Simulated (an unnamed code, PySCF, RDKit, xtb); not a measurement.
# C8H11N: which of the isomers drawn lies lowest?, part 3 of 3

A sample of isomers of C8H11N is drawn. Aim: find which of them has the lowest free energy at 298.15 K, then its properties. The sample is small against all isomers, and the most stable one of this formula need not be in it.

xtb, the unnamed code and PySCF; isolated molecules. The steps go on from the part before.

## 15. The cation at the same geometry (PBE0/def2-SVPD)

input.yaml

```yaml
crystal:
  periodic: [false, false, false]
  atoms:
    - {symbol: C, position_ang: [1.143341, -1.747634, -2.568534]}
    - {symbol: C, position_ang: [1.398962, -1.150399, -1.189305]}
    - {symbol: C, position_ang: [0.197552, 0.249708, 0.490815]}
    - {symbol: C, position_ang: [-1.033786, 0.766853, 0.956939]}
    - {symbol: C, position_ang: [-1.112509, 1.443810, 2.170577]}
    - {symbol: C, position_ang: [0.027857, 1.631901, 2.962182]}
    - {symbol: C, position_ang: [1.247178, 1.121963, 2.511629]}
    - {symbol: C, position_ang: [1.341141, 0.435602, 1.297630]}
    - {symbol: N, position_ang: [0.252467, -0.394255, -0.732797]}
    - {symbol: H, position_ang: [0.922584, -0.959101, -3.305528]}
    - {symbol: H, position_ang: [0.289288, -2.445993, -2.549043]}
    - {symbol: H, position_ang: [2.022294, -2.309843, -2.917818]}
    - {symbol: H, position_ang: [1.668448, -1.957801, -0.475200]}
    - {symbol: H, position_ang: [2.278202, -0.483394, -1.240105]}
    - {symbol: H, position_ang: [-0.642464, -0.692674, -1.102842]}
    - {symbol: H, position_ang: [-1.932574, 0.633332, 0.346799]}
    - {symbol: H, position_ang: [-2.079648, 1.830904, 2.503544]}
    - {symbol: H, position_ang: [-0.036631, 2.164184, 3.913715]}
    - {symbol: H, position_ang: [2.149479, 1.253090, 3.115741]}
    - {symbol: H, position_ang: [2.308413, 0.045478, 0.978597]}
basis:
  gaussian:
    orbitals: def2-SVPD
magnetization:
  spin_polarized: true
  initial_magnetization: 1
hamiltonian:
  xc: {name: PBE0}
total_charge: 1
```

On the command line:

```
$ dft run input.yaml --threads 4 --pin off --max-ram 8700MiB --events-out events.jsonl --progress --plain --runs-dir runs
```

What it wrote, shortened:

```text
Warning: RAYON_NUM_THREADS=4 ignored (pool sized by the plan → 4); use --threads N
Functional definition: PBE0
  name "PBE0"
[...]
2231 factors; their error is unknown
[...]
mean field -9939.69963796 eV, -365.2772243246 hartree, gradient 4.9e-5 eV, S^2 0.780230; 0 other end points of the search recorded, 0 dependent functions left out
reference -9939.69967841 eV, -365.2772258113 hartree; 33, 32 occupied and 235, 236 virtual orbitals, 2231 factors
Total energy: -9939.69967841 eV, -365.2772258113 hartree
```

It took 11 s on 4 threads of AMD EPYC 7R43 (Zen 3), shared host; peak memory 1.3 GiB.

Difference from the parent: 7.36 eV.

## 16. The anion at the same geometry (PBE0/def2-SVPD)

Edit input.yaml of step 15 so:

```diff
@@ -11,3 +11,3 @@
     - {symbol: C, position_ang: [1.341141, 0.435602, 1.297630]}
-    - {symbol: N, position_ang: [0.252467, -0.394255, -0.732797]}
+    - {symbol: "N", position_ang: [0.252467, -0.394255, -0.732797]}
     - {symbol: H, position_ang: [0.922584, -0.959101, -3.305528]}
@@ -26,2 +26,3 @@
     orbitals: def2-SVPD
+total_charge: -1
 magnetization:
@@ -30,3 +31,4 @@
 hamiltonian:
-  xc: {name: PBE0}
-total_charge: 1
+  xc: pbe0
+scf:
+  lower_state_search: off
```

On the command line:

```
$ dft run input.yaml --threads 4 --pin off --max-ram 8700MiB --events-out events.jsonl --progress --plain --runs-dir runs
```

What it wrote, shortened:

```text
Warning: RAYON_NUM_THREADS=4 ignored (pool sized by the plan → 4); use --threads N
Functional definition: PBE0
  name "PBE0"
[...]
2231 factors; their error is unknown
[...]
mean field -9945.55865461 eV, -365.4925392151 hartree, gradient 4.1e-6 eV, S^2 0.754695; 0 other end points of the search recorded, 0 dependent functions left out
reference -9945.55870559 eV, -365.4925410884 hartree; 34, 33 occupied and 234, 235 virtual orbitals, 2231 factors
Total energy: -9945.55870559 eV, -365.4925410884 hartree
Checks for a lower state left out: stability, starts, cluster_reference, orbital_swaps, neighbouring_geometries, increment
```

Wall time 11 s (4 threads of AMD EPYC 7R43 (Zen 3), shared host); peak memory 1.2 GiB.

Parent less the species with the added electron: -1.50 eV. The extra electron isn't bound at this geometry, so the number measures the basis, not the molecule.

## 17. The triplet at the same geometry (PBE0/def2-SVPD)

Edit input.yaml of step 16 so:

```diff
@@ -24,11 +24,5 @@
 basis:
-  gaussian:
-    orbitals: def2-SVPD
-total_charge: -1
-magnetization:
-  spin_polarized: true
-  initial_magnetization: 1
-hamiltonian:
-  xc: pbe0
-scf:
-  lower_state_search: off
+  gaussian: {orbitals: def2-SVPD}
+hamiltonian: {xc: pbe0}
+magnetization: {spin_polarized: true, initial_magnetization: 2}
+total_charge: 0
```

On the command line:

```
$ dft run input.yaml --threads 4 --pin off --max-ram 8700MiB --events-out events.jsonl --progress --plain --runs-dir runs
```

What it wrote, shortened:

```text
Warning: RAYON_NUM_THREADS=4 ignored (pool sized by the plan → 4); use --threads N
Functional definition: PBE0
  name "PBE0"
[...]
2231 factors; their error is unknown
[...]
mean field -9943.36165833 eV, -365.4118010909 hartree, gradient 1.7e-5 eV, S^2 2.038449; 4 other end points of the search recorded, 0 dependent functions left out
reference -9943.36170041 eV, -365.4118026374 hartree; 34, 32 occupied and 234, 236 virtual orbitals, 2231 factors
Total energy: -9943.36170041 eV, -365.4118026374 hartree
```

Run time: 19 s. Hardware: 4 threads of AMD EPYC 7R43 (Zen 3), shared host; peak memory 1.3 GiB.

It lies 3.70 eV above the singlet.

## 18. What came out

This closing draws on all 3 parts.

| quantity | value |
| --- | --- |
| lowest structure found | CCNc1ccccc1, singlet |
| next finalist | C[C@@H]1CCn2cccc21, singlet, 5.6 kcal/mol higher in G |
| share at equilibrium, among the finalists | 100.0 % |
| funnel | 30 starts, 28 minima at GFN2-xTB, 18 screening runs, 7 relaxed, 6 ranked |
| dipole moment (PBE0/def2-SVPD) | 2.06 D |
| HOMO energy (PBE0/def2-SVPD) | -5.67 eV |
| LUMO energy (PBE0/def2-SVPD) | -0.06 eV |
| HOMO–LUMO gap (PBE0/def2-SVPD) | 5.61 eV |
| lowest excitation (TD-PBE0/def2-SVPD) | 4.62 eV (f = 0.039) |
| strongest of the states computed, same level | 6.67 eV (f = 0.508) |
| lowest triplet excitation, same level, Tamm-Dancoff | 3.71 eV |
| vertical ionisation energy | 7.36 eV |
| vertical electron affinity | -1.50 eV (unbound: the value depends on the basis) |
| vertical triplet less singlet | +3.70 eV |

The lowest structure found is `CCNc1ccccc1`. The margin, 5.6 kcal/mol, is modest. r2SCAN-D4/def2-SVP and B3LYP/def2-SVP already put its bonding pattern lowest among the structures in one piece; GFN2-xTB and HF/STO-3G favour the singlet C[C@@H]1CCn2cccc21. 3 minima inside the window were never screened. Measured heats of formation are 56.3 kJ/mol (298.15 K; CRC Handbook of Chemistry and Physics) for c841a and 100.5 kJ/mol (298.15 K; CRC Handbook of Chemistry and Physics) for c433a: a difference of +44.2 kJ/mol, against +31.4 calculated. Lowest found is not proven lowest: the search is finite, and each finalist counts with one conformer. Only 14 drawn patterns were tried, so whole families of isomers are missing, and the result ranks this sample alone.
